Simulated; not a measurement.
# Re: response to strain

Aim: deform Re (equal xx and yy strain of -2 %) and compute stress, forces and field gradients with LAPW, PAW and all-electron datasets made for the crystal.

Program: an electronic-structure code. Level of theory: DFT LDA, scalar-relativistic. These are calculated values, not measurements.

**1. The starting structure**

It takes space group Fm-3m (No. 225, cubic). Conventional cell: a = 3.950 Å, b = 3.950 Å, c = 3.950 Å, α = 90.00°, β = 90.00°, γ = 90.00°. Re (site symmetry m-3m) has 12 Re at 2.79 Å as nearest neighbours.

Coordinates:

```cif
data_structure
_symmetry_space_group_name_H-M 'Fm-3m'
_symmetry_Int_Tables_number 225
_cell_length_a 3.9500
_cell_length_b 3.9500
_cell_length_c 3.9500
_cell_angle_alpha 90.000
_cell_angle_beta 90.000
_cell_angle_gamma 90.000
_cell_volume 61.63
loop_
_atom_site_label
_atom_site_type_symbol
_atom_site_symmetry_multiplicity
_atom_site_Wyckoff_symbol
_atom_site_fract_x
_atom_site_fract_y
_atom_site_fract_z
_atom_site_occupancy
Re1 Re 4 a 0.00000 0.00000 0.00000 1
```

The file gives the conventional cell by its symmetry; the runs use the cell typed in the input.

**2. The deformed structure**

Space group Fm-3m before, I4/mmm after.

**3. All-electron LAPW**

File input.yaml:

```yaml
crystal:
  lattice:
    - [0.0, 1.9355, 1.975]
    - [1.9355, 0.0, 1.975]
    - [1.9355, 1.9355, 0.0]
  atoms:
    - { symbol: Re, position: [0.0, 0.0, 0.0] }
kpoints:
  mp_grid: { grid: [14, 14, 14] }
  band_path:
    path:
      - [0.0, 0.0, 0.0]
      - [0.0, 0.5, 0.5]
      - [0.25, 0.75, 0.5]
      - [0.0, 0.5, 0.0]
      - [0.0, 0.0, 0.0]
      - [0.5, 0.5, 0.0]
      - [0.37005, 0.62995, 0.0]
      - [-0.37005, 0.37005, 0.0]
      - [0.0, 0.0, 0.0]
    npoints: 5
scf:
  occupations: { method: fermi_dirac, width: 0.03 }
hamiltonian:
  xc: lda
  pseudopotentials: { kind: all_electron, lapw: { basis_error: 0.001 } }
output:
  forces: true
  stress: true
  eigenvalues: true
```

Run with:

```
> dft run input.yaml --threads 1 --pin off --max-ram 3072MiB --backend cpu --events-out ev --progress --plain --runs-dir out
```

The log of the run, cut to the lines that bear on the results:

```text
LAPW: plane waves up to 8.596 Å⁻¹, error target 1.0e-3 eV per atom; small_component_spin mean_spin; Re in spheres of 1.369 Å, 39 of its electrons in bands, Dirac shells []
[...]
Pseudopotentials: kind: all_electron
Pseudopotential: Re, LAPW, valence charge 39, Koelling and Harmon's equation, gaussian nucleus
Functional definition: SPW92
[...]
Crystal: 1 atoms, lattice volume = 14.797 Å³
Basis set: ecut = 281.52073776647126 eV, 169 PW (Γ), FFT grids on a1−a2, a2, a3, exchange–correlation at level 2
Bands: 24, of which v1, the nominal top of the filled ones, is band 20 counted from 1 (19 counted from 0)
Symmetry: 16 space group operations
Space group: I4/mmm (ITA 139), of the structure as read, at distance tolerance 2.5e-5 Å
k-points: 244 of 2744
[...]
SCF iter   1: F=—  HF=-453892.829950 eV  |F-HF|=—  |Δ(HF+E_count)|=         —  Δρ=3.06e-2  dr2=6.55e-2  ethr=1.67e-4  ⟨swp⟩=3.0  Hψ=37276  notcnv=0
[...]
the basis was enlarged: its passes take 143.7 KiB over the memory plan, 1 of 1 planned eigensolver slots
[...]
SCF iter   8: F=-453892.621180 eV  HF=-453892.621180 eV  |F-HF|=8.38e-9  |Δ(HF+E_count)|=   1.72e-7  Δρ=1.74e-5  dr2=3.17e-8  ethr=2.02e-9  ⟨swp⟩=2.0  Hψ=16981  notcnv=0
[...]
NSCF: frozen V_eff on 41 k-points
SCF converged after 8 iterations
Free energy (F): -453892.621180 eV
[...]
E sigma→0 (E₀):  -453892.619586 eV
Entropy (-TS):   -0.003187 eV (-3.187 meV/atom)
Fermi energy:    30.515299 eV
[...]
--- Forces (eV/Å), atoms counted from 1 ---
  atom   1  Re    -0.00000000     0.00000000     0.00000000
[...]
--- Stress (GPa, compression-positive) ---
       -9.216723       0.000000      -0.000000
        0.000000      -9.216723      -0.000000
       -0.000000      -0.000000     -14.108827
  P = ⅓ Tr σ = -10.8474 GPa (-108.474 kbar)
--- Band table (eV; the first three rows and the last of 244) ---
  k-point 0: bands = ["-218.8252", "-218.8188", "-218.8075", "-218.8055", "-218.8055", "-49.5238", "-10.7856", "-10.7778", "-10.7778", "-6.6625", "-6.6625", "-6.6594", "-6.6514", "-6.6280", "-6.6248", "-6.6248", "20.4654", "28.4227", "28.7205", "28.7205", "31.5646", "31.9728", "43.6483", "48.6790"]
[...]
```

Wall time 39 s (1 thread of Arm Neoverse V1, shared host); peak memory 0.45 GiB.

This run gives: pressure -10.85 GPa; no gap.

**4. Frozen-core PAW**

File input.yaml:

```yaml
crystal:
  lattice:
    - [0.0, 1.9355, 1.975]
    - [1.9355, 0.0, 1.975]
    - [1.9355, 1.9355, 0.0]
  atoms:
    - { symbol: Re, position: [0.0, 0.0, 0.0] }
kpoints:
  mp_grid: { grid: [14, 14, 14] }
scf:
  occupations: { method: fermi_dirac, width: 0.03 }
hamiltonian:
  xc: lda
  pseudopotentials: { kind: paw }
output:
  forces: true
  stress: true
  eigenvalues: true
  efg: { contact_densities: true }
```

Run with:

```
> dft run input.yaml --threads 1 --pin off --max-ram 3072MiB --backend cpu --events-out ev --progress --plain --runs-dir out
```

The log of the run, cut to the lines that bear on the results:

```text
Re: output.efg is read without spin–orbit coupling, which moves field gradients at and beside such atoms by some per cent and up to a factor of two; PAW files take it under magnetization.noncollinear and magnetization.spin_orbit
[...]
Pseudopotentials: kind: paw
Pseudopotential: Re, paw, valence charge 15, recommended cutoff 420 eV (normal)
[... 1 set-up line as earlier in the session ...]
[...]
Crystal: 1 atoms, lattice volume = 14.797 Å³
Basis set: ecut = 420 eV, 283 PW (Γ)
Bands: 12, of which v1, the nominal top of the filled ones, is band 8 counted from 1 (7 counted from 0)
[... 2 set-up lines as earlier in the session ...]
k-points: 244 of 2744
[...]
SCF iter   1: F=—  HF=-10607.558894 eV  |F-HF|=—  |Δ(HF+E_count)|=         —  Δρ=8.43e-3  dr2=5.25e-3  ethr=1.77e-3  ⟨swp⟩=5.6  Hψ=16360  notcnv=0
[...]
SCF converged after 6 iterations
Free energy (F): -10607.557671 eV
[...]
E sigma→0 (E₀):  -10607.556079 eV
Entropy (-TS):   -0.003185 eV (-3.185 meV/atom)
Fermi energy:    23.728203 eV
[...]
--- Forces (eV/Å), atoms counted from 1 ---
  atom   1  Re    -0.00000000    -0.00000000     0.00000000
[...]
--- Stress (GPa, compression-positive) ---
       -9.293183       0.000000      -0.000000
        0.000000      -9.293183      -0.000000
       -0.000000      -0.000000     -14.184437
  P = ⅓ Tr σ = -10.9236 GPa (-109.236 kbar)
--- PAW observables at the nuclei: V_zz in 10²¹ V/m², potentials from the cell's mean, atoms counted from 1 ---
  atom   1  Re V_zz =    -2.551212   η = 0.0000   by run symmetry: allowed
            electrostatic potential = -15144.131493 V   contact ρ = 9507424.842214 e/Å³
--- Band table (eV; the first three rows and the last of 244) ---
  k-point 0: bands = ["-56.3032", "-17.5687", "-17.5609", "-17.5609", "13.6818", "21.6357", "21.9336", "21.9336", "24.7778", "25.1858", "36.8624", "41.8933"]
[...]
```

Run time: 4 s. Hardware: 1 thread of Arm Neoverse V1, shared host; peak memory 0.35 GiB.

Read from it: pressure -10.92 GPa; no gap; Vzz Re -2.55 (η = 0.00) (10²¹ V/m²).

**5. Datasets made for this crystal**

Edit input.yaml of step 4 so:

```diff
@@ -13,3 +13,3 @@
   xc: lda
-  pseudopotentials: { kind: paw }
+  pseudopotentials: { kind: all_electron, datasets: crystal }
 output:
```

Run with:

```
> dft run input.yaml --threads 1 --pin off --max-ram 3072MiB --backend cpu --events-out ev --progress --plain --runs-dir out
```

The log of the run, cut to the lines that bear on the results:

```text
[...]
Re: output.efg is read without spin–orbit coupling, which moves field gradients at and beside such atoms by some per cent and up to a factor of two; PAW files take it under magnetization.noncollinear and magnetization.spin_orbit
[...]
[... 1 set-up line as earlier in the session ...]
Pseudopotential: Re, paw, valence charge 29, recommended cutoff 280 eV (normal), Koelling and Harmon's equation, gaussian nucleus
[... 1 set-up line as earlier in the session ...]
[...]
Crystal: 1 atoms, lattice volume = 14.797 Å³
Basis set: ecut = 280 eV, 169 PW (Γ)
Bands: 12, of which v1, the nominal top of the filled ones, is band 8 counted from 1 (7 counted from 0)
[... 2 set-up lines as earlier in the session ...]
k-points: 244 of 2744
[...]
Fermi energy:    30.515375 eV
[...]
  The terms above E_closure are by the made datasets' own strengths, without shells solved beside the bands.
--- Forces (eV/Å), atoms counted from 1 ---
  atom   1  Re     0.00000000    -0.00000000     0.00000000
[...]
--- Stress (GPa, compression-positive) ---
       -9.218767       0.000000      -0.000000
        0.000000      -9.218767       0.000000
       -0.000000      -0.000000     -14.111109
  P = ⅓ Tr σ = -10.8495 GPa (-108.495 kbar)
  It holds what live shells' own plane waves past their cutoff add
--- PAW observables at the nuclei: V_zz in 10²¹ V/m², potentials from the cell's mean, atoms counted from 1 ---
  atom   1  Re V_zz =    -2.527764   η = -0.0000   by run symmetry: allowed
            electrostatic potential = -15137.856823 V   contact ρ = 9502204.967913 e/Å³
--- Band table (eV; the first three rows and the last of 244) ---
  k-point 0: bands = ["-49.5236", "-10.7856", "-10.7777", "-10.7777", "20.4654", "28.4227", "28.7205", "28.7205", "31.5648", "31.9730"]
[...]
```

Run time: 27 s. Hardware: 1 thread of Arm Neoverse V1, shared host; peak memory 0.67 GiB.

Result: pressure -10.85 GPa; no gap; Vzz Re -2.53 (η = 0.00) (10²¹ V/m²).

**6. Stress and forces compared**

Stress (GPa, compression positive):

```tsv
method	xx	yy	zz	yz	xz	xy
LAPW	-9.22	-9.22	-14.11	0.00	0.00	0.00
PAW	-9.29	-9.29	-14.18	0.00	0.00	0.00
crystal datasets	-9.22	-9.22	-14.11	0.00	0.00	0.00
```

```
          method  pressure (GPa)  Vzz Re (10²¹ V/m²)  SCF cycles, all passes
            LAPW          -10.85                   –                       8
             PAW          -10.92               -2.55                       6
crystal datasets          -10.85               -2.53                       7
```

**7. Outcome**

```
                                 quantity                                                 value
                                 pressure  LAPW -10.85, PAW -10.92, crystal datasets -10.85 GPa
largest shear or deviatoric stress (LAPW)                                              3.26 GPa
```

In words: The largest part of the stress beyond the pressure is 3.26 GPa in size, in the zz component. No run of the undeformed cell stands beside it, so the pressure holds what the given cell had before the change. PAW: stress within 0.08 GPa of LAPW. Crystal datasets: stress within 0.01 GPa of LAPW. Spin-orbit coupling is left out, though the cell holds Re; in elements this heavy it can shift bands and gaps by tenths of an eV.
